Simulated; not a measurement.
# Ti3C2: energy landscapes, part 2 of 2

The task, for Ti3C2: compute the harmonic modes and freeze in mode 1 at growing amplitude.

DFT r2SCAN, scalar-relativistic, plane waves, PAW. Earlier steps stand in the parts before.

### Step 7. At x = -0.200 Å

Input file input.yaml:

```yaml
crystal:
  lattice:
    - [3.0640472959, 0.0, 0.0]
    - [-1.5320236479, 2.6535427966, 0.0]
    - [0.0, 0.0, 15.1185181982]
  atoms:
    - { symbol: Ti, position: [0.3986064772, 0.6666666667, 0.8441961089] }
    - { symbol: Ti, position: [0.6013935228, 0.3333333333, 0.3441961089] }
    - { symbol: Ti, position: [0.7319398105, 0.3333333333, 0.1558038911] }
    - { symbol: Ti, position: [0.2680601895, 0.6666666667, 0.6558038911] }
    - { symbol: Ti, position: [0.0609747109, 0.0, 0.0] }
    - { symbol: Ti, position: [-0.0609747109, 0.0, 0.5] }
    - { symbol: C, position: [0.7287442665, 0.3333333333, 0.9141626305] }
    - { symbol: C, position: [0.2712557335, 0.6666666667, 0.4141626305] }
    - { symbol: C, position: [0.6045890668, 0.3333333333, 0.5858373695] }
    - { symbol: C, position: [0.3954109332, 0.6666666667, 0.0858373695] }
basis:
  ecutwfc: 500
kpoints:
  mp_grid: { grid: [12, 12, 4] }
hamiltonian:
  xc: r2scan
scf:
  occupations: { method: gaussian, width: 0.15 }
output:
  forces: true
  stress: true
  eigenvalues: true
```

The run is started by

```sh
$ dft run input.yaml --threads 2 --pin off --max-ram 5120MiB --backend cpu --events-out ev --progress --plain --runs-dir out
```

The program printed, cut to the lines that bear on the results:

```text
Warning: RAYON_NUM_THREADS=2 ignored (pool sized by the plan → 2); use --threads N
[...]
Pseudopotentials: kind: paw
Pseudopotential: Ti, paw, valence charge 12, recommended cutoff 500 eV (meta_gga), Ti.paw
Pseudopotential: C, paw, valence charge 4, recommended cutoff 500 eV (meta_gga), C.paw
Functional definition: r2SCAN
[...]
Crystal: 10 atoms, lattice volume = 122.922 Å³
Basis set: ecut = 500 eV, 3151 PW (Γ), exchange–correlation on 96×96×480 points (64 copies of the dense FFT grid, shifted against one another)
Bands: 54, of which v1, the nominal top of the filled ones, is band 44 counted from 1 (43 counted from 0)
Symmetry: 4 space group operations
Space group: C2221 (ITA 20), of the structure as read, at distance tolerance 5.0e-5 Å
k-points: 129 of 576 (time reversal used)
[...]
SCF converged after 10 iterations
Free energy (F): -16041.184802 eV
[...]
E sigma→0 (E₀):  -16041.169274 eV
Entropy (-TS):   -0.031057 eV (-3.106 meV/atom)
Fermi energy:    13.707249 eV
[...]
--- Forces (eV/Å), atoms counted from 1 ---
  atom   1  Ti     0.03704210    -0.00528530    -0.05462916
  atom   2  Ti    -0.03704210     0.00528530    -0.05462916
  atom   3  Ti     0.03704210     0.00528530     0.05462916
  atom   4  Ti    -0.03704210    -0.00528530     0.05462916
  atom   5  Ti     0.05116243    -0.00000000     0.00000000
  atom   6  Ti    -0.05116243     0.00000000     0.00000000
  atom   7  C      0.02015428     0.00708246    -0.00612463
  atom   8  C     -0.02015428    -0.00708246    -0.00612463
[...]
--- Stress (GPa, compression-positive) ---
        0.581844      -0.000000       0.000000
       -0.000000       0.063625       0.000000
        0.000000      -0.000000      -0.408789
  P = ⅓ Tr σ = 0.0789 GPa (0.789 kbar)
--- Band table (eV; the first three rows and the last of 129) ---
[...]
```

Run time: 51 s. Hardware: 2 threads of AMD EPYC 7R43 (Zen 3), shared host; peak memory 1.2 GiB.

### Step 8. x = 0.100 Å

Input file input.yaml:

```yaml
crystal:
  lattice:
    - [3.0640472959, 0.0, 0.0]
    - [-1.5320236479, 2.6535427966, 0.0]
    - [0.0, 0.0, 15.1185181982]
  atoms:
    - { symbol: Ti, position: [0.3006967614, 0.6666666667, 0.8441961089] }
    - { symbol: Ti, position: [0.6993032386, 0.3333333333, 0.3441961089] }
    - { symbol: Ti, position: [0.6340300947, 0.3333333333, 0.1558038911] }
    - { symbol: Ti, position: [0.3659699053, 0.6666666667, 0.6558038911] }
    - { symbol: Ti, position: [-0.0304873554, 0.0, 0.0] }
    - { symbol: Ti, position: [0.0304873554, 0.0, 0.5] }
    - { symbol: C, position: [0.6356278667, 0.3333333333, 0.9141626305] }
    - { symbol: C, position: [0.3643721333, 0.6666666667, 0.4141626305] }
    - { symbol: C, position: [0.6977054666, 0.3333333333, 0.5858373695] }
    - { symbol: C, position: [0.3022945334, 0.6666666667, 0.0858373695] }
basis:
  ecutwfc: 500
kpoints:
  mp_grid: { grid: [12, 12, 4] }
hamiltonian:
  xc: r2scan
scf:
  occupations: { method: gaussian, width: 0.15 }
output:
  forces: true
  stress: true
  eigenvalues: true
```

The run is started by

```sh
$ dft run input.yaml --threads 2 --pin off --max-ram 5120MiB --backend cpu --events-out ev --progress --plain --runs-dir out
```

The program printed, cut to the lines that bear on the results:

```text
Warning: RAYON_NUM_THREADS=2 ignored (pool sized by the plan → 2); use --threads N
[...]
[... 4 set-up lines as earlier in the session ...]
[...]
Crystal: 10 atoms, lattice volume = 122.922 Å³
Basis set: ecut = 500 eV, 3151 PW (Γ), exchange–correlation on 96×96×480 points (64 copies of the dense FFT grid, shifted against one another)
Bands: 54, of which v1, the nominal top of the filled ones, is band 44 counted from 1 (43 counted from 0)
[... 2 set-up lines as earlier in the session ...]
k-points: 129 of 576 (time reversal used)
[...]
SCF converged after 10 iterations
Free energy (F): -16041.159487 eV
[...]
E sigma→0 (E₀):  -16041.145122 eV
Entropy (-TS):   -0.028730 eV (-2.873 meV/atom)
Fermi energy:    13.728023 eV
[...]
--- Forces (eV/Å), atoms counted from 1 ---
  atom   1  Ti    -0.02520774    -0.00145453    -0.01233546
  atom   2  Ti     0.02520774     0.00145453    -0.01233546
  atom   3  Ti    -0.02520774     0.00145453     0.01233546
  atom   4  Ti     0.02520774    -0.00145453     0.01233546
  atom   5  Ti    -0.02554196     0.00000000     0.00000000
  atom   6  Ti     0.02554196    -0.00000000     0.00000000
  atom   7  C     -0.00753510     0.00192871    -0.00397771
  atom   8  C      0.00753510    -0.00192871    -0.00397771
[...]
--- Stress (GPa, compression-positive) ---
        0.152266      -0.000000       0.000000
       -0.000000       0.018859       0.000000
        0.000000       0.000000      -0.073951
  P = ⅓ Tr σ = 0.0324 GPa (0.324 kbar)
--- Band table (eV; the first three rows and the last of 129) ---
[...]
```

Run time: 52 s. Hardware: 2 threads of AMD EPYC 7R43 (Zen 3), shared host; peak memory 1.2 GiB.

### Step 9. At x = 0.350 Å

Input file input.yaml:

```yaml
crystal:
  lattice:
    - [3.0640472959, 0.0, 0.0]
    - [-1.5320236479, 2.6535427966, 0.0]
    - [0.0, 0.0, 15.1185181982]
  atoms:
    - { symbol: Ti, position: [0.2191053315, 0.6666666667, 0.8441961089] }
    - { symbol: Ti, position: [0.7808946685, 0.3333333333, 0.3441961089] }
    - { symbol: Ti, position: [0.5524386649, 0.3333333333, 0.1558038911] }
    - { symbol: Ti, position: [0.4475613351, 0.6666666667, 0.6558038911] }
    - { symbol: Ti, position: [-0.1067057441, 0.0, 0.0] }
    - { symbol: Ti, position: [0.1067057441, 0.0, 0.5] }
    - { symbol: C, position: [0.5580308669, 0.3333333333, 0.9141626305] }
    - { symbol: C, position: [0.4419691331, 0.6666666667, 0.4141626305] }
    - { symbol: C, position: [0.7753024664, 0.3333333333, 0.5858373695] }
    - { symbol: C, position: [0.2246975336, 0.6666666667, 0.0858373695] }
basis:
  ecutwfc: 500
kpoints:
  mp_grid: { grid: [12, 12, 4] }
hamiltonian:
  xc: r2scan
scf:
  occupations: { method: gaussian, width: 0.15 }
output:
  forces: true
  stress: true
  eigenvalues: true
```

The run is started by

```sh
$ dft run input.yaml --threads 2 --pin off --max-ram 5120MiB --backend cpu --events-out ev --progress --plain --runs-dir out
```

The program printed, cut to the lines that bear on the results:

```text
[...]
SCF converged after 9 iterations
Free energy (F): -16041.241761 eV
[...]
E sigma→0 (E₀):  -16041.222060 eV
Entropy (-TS):   -0.039402 eV (-3.940 meV/atom)
Fermi energy:    13.650404 eV
[...]
--- Forces (eV/Å), atoms counted from 1 ---
  atom   1  Ti    -0.00742687    -0.01324802    -0.16568426
  atom   2  Ti     0.00742687     0.01324802    -0.16568426
  atom   3  Ti    -0.00742687     0.01324802     0.16568426
  atom   4  Ti     0.00742687    -0.01324802     0.16568426
  atom   5  Ti    -0.09464416     0.00000000     0.00000000
  atom   6  Ti     0.09464416    -0.00000000     0.00000000
  atom   7  C     -0.05414675     0.01765267    -0.00879791
  atom   8  C      0.05414675    -0.01765267    -0.00879791
[...]
--- Stress (GPa, compression-positive) ---
        1.707864      -0.000000       0.000000
       -0.000000       0.192891       0.000000
        0.000000       0.000000      -1.154119
  P = ⅓ Tr σ = 0.2489 GPa (2.489 kbar)
--- Band table (eV; the first three rows and the last of 129) ---
[...]
```

Run time: 50 s. Hardware: 2 threads of AMD EPYC 7R43 (Zen 3), shared host; peak memory 1.2 GiB.

### Step 10. Point x = 0.250 Å

Input file input.yaml:

```yaml
crystal:
  lattice:
    - [3.0640472959, 0.0, 0.0]
    - [-1.5320236479, 2.6535427966, 0.0]
    - [0.0, 0.0, 15.1185181982]
  atoms:
    - { symbol: Ti, position: [0.2517419035, 0.6666666667, 0.8441961089] }
    - { symbol: Ti, position: [0.7482580965, 0.3333333333, 0.3441961089] }
    - { symbol: Ti, position: [0.5850752368, 0.3333333333, 0.1558038911] }
    - { symbol: Ti, position: [0.4149247632, 0.6666666667, 0.6558038911] }
    - { symbol: Ti, position: [-0.0762183886, 0.0, 0.0] }
    - { symbol: Ti, position: [0.0762183886, 0.0, 0.5] }
    - { symbol: C, position: [0.5890696668, 0.3333333333, 0.9141626305] }
    - { symbol: C, position: [0.4109303332, 0.6666666667, 0.4141626305] }
    - { symbol: C, position: [0.7442636665, 0.3333333333, 0.5858373695] }
    - { symbol: C, position: [0.2557363335, 0.6666666667, 0.0858373695] }
basis:
  ecutwfc: 500
kpoints:
  mp_grid: { grid: [12, 12, 4] }
hamiltonian:
  xc: r2scan
scf:
  occupations: { method: gaussian, width: 0.15 }
output:
  forces: true
  stress: true
  eigenvalues: true
```

The run is started by

```sh
$ dft run input.yaml --threads 2 --pin off --max-ram 5120MiB --backend cpu --events-out ev --progress --plain --runs-dir out
```

The program printed, cut to the lines that bear on the results:

```text
Warning: RAYON_NUM_THREADS=2 ignored (pool sized by the plan → 2); use --threads N
[...]
[... 4 set-up lines as earlier in the session ...]
[...]
Crystal: 10 atoms, lattice volume = 122.922 Å³
Basis set: ecut = 500 eV, 3151 PW (Γ), exchange–correlation on 96×96×480 points (64 copies of the dense FFT grid, shifted against one another)
Bands: 54, of which v1, the nominal top of the filled ones, is band 44 counted from 1 (43 counted from 0)
[... 2 set-up lines as earlier in the session ...]
k-points: 129 of 576 (time reversal used)
[...]
SCF converged after 10 iterations
Free energy (F): -16041.202113 eV
[...]
E sigma→0 (E₀):  -16041.185642 eV
Entropy (-TS):   -0.032943 eV (-3.294 meV/atom)
Fermi energy:    13.692066 eV
[...]
--- Forces (eV/Å), atoms counted from 1 ---
  atom   1  Ti    -0.03429618    -0.00775194    -0.08565580
  atom   2  Ti     0.03429618     0.00775194    -0.08565580
  atom   3  Ti    -0.03429618     0.00775194     0.08565580
  atom   4  Ti     0.03429618    -0.00775194     0.08565580
  atom   5  Ti    -0.06454162     0.00000000     0.00000000
  atom   6  Ti     0.06454162    -0.00000000     0.00000000
  atom   7  C     -0.02924139     0.01041075    -0.00721558
  atom   8  C      0.02924139    -0.01041075    -0.00721558
[...]
--- Stress (GPa, compression-positive) ---
        0.893200      -0.000000       0.000000
       -0.000000       0.098244       0.000000
        0.000000       0.000000      -0.635780
  P = ⅓ Tr σ = 0.1186 GPa (1.186 kbar)
--- Band table (eV; the first three rows and the last of 129) ---
[...]
```

Wall time 58 s (2 threads of AMD EPYC 7R43 (Zen 3), shared host); peak memory 1.2 GiB.

### Step 11. Results of the scan

The scan, with free energies counted from the undisturbed cell:

```
 x (Å)  ΔE (meV/cell)  force along the mode (eV/Å)  pressure (GPa)
-0.400         -111.9                       -0.410             0.3
-0.200          -34.3                       -0.321             0.1
 0.000            0.0                        0.000             0.0
 0.100           -9.0                        0.177             0.0
 0.250          -51.6                        0.369             0.1
 0.300          -70.9                        0.400             0.2
 0.350          -91.3                        0.412             0.2
```

Not run, since symmetry makes them alike: 0.400 repeats -0.400, -0.300 repeats 0.300, 0.200 repeats -0.200, -0.100 repeats 0.100. Energy, pressure and gap are the same there.

### Step 12. Results

The summary covers parts 1 to 2.

```
                                                               quantity                                            value
                                                                  modes                          30 from 39i to 672 cm⁻¹
                   harmonic wavenumber of the mode (frozen normal mode)                                         39i cm⁻¹
the same from the force at an amplitude of 0.100 Å (frozen normal mode)                                         39i cm⁻¹
                              lowest sampled point (frozen normal mode)  111.9 meV/cell below the start, at x = -0.400 Å
```

In words: 2 modes are unstable at this geometry, the strongest at 39i cm⁻¹. Frozen normal mode: the force at the smallest amplitude gives 39i cm⁻¹ against 39i cm⁻¹ from the phonon run, so the curve is close to a parabola there. As the imaginary wavenumber says, the energy falls along the mode, by 111.9 meV/cell at x = -0.400 Å, the end of the range, so the minimum lies farther out. Cell and other modes are frozen, so the relaxed gain would be larger.
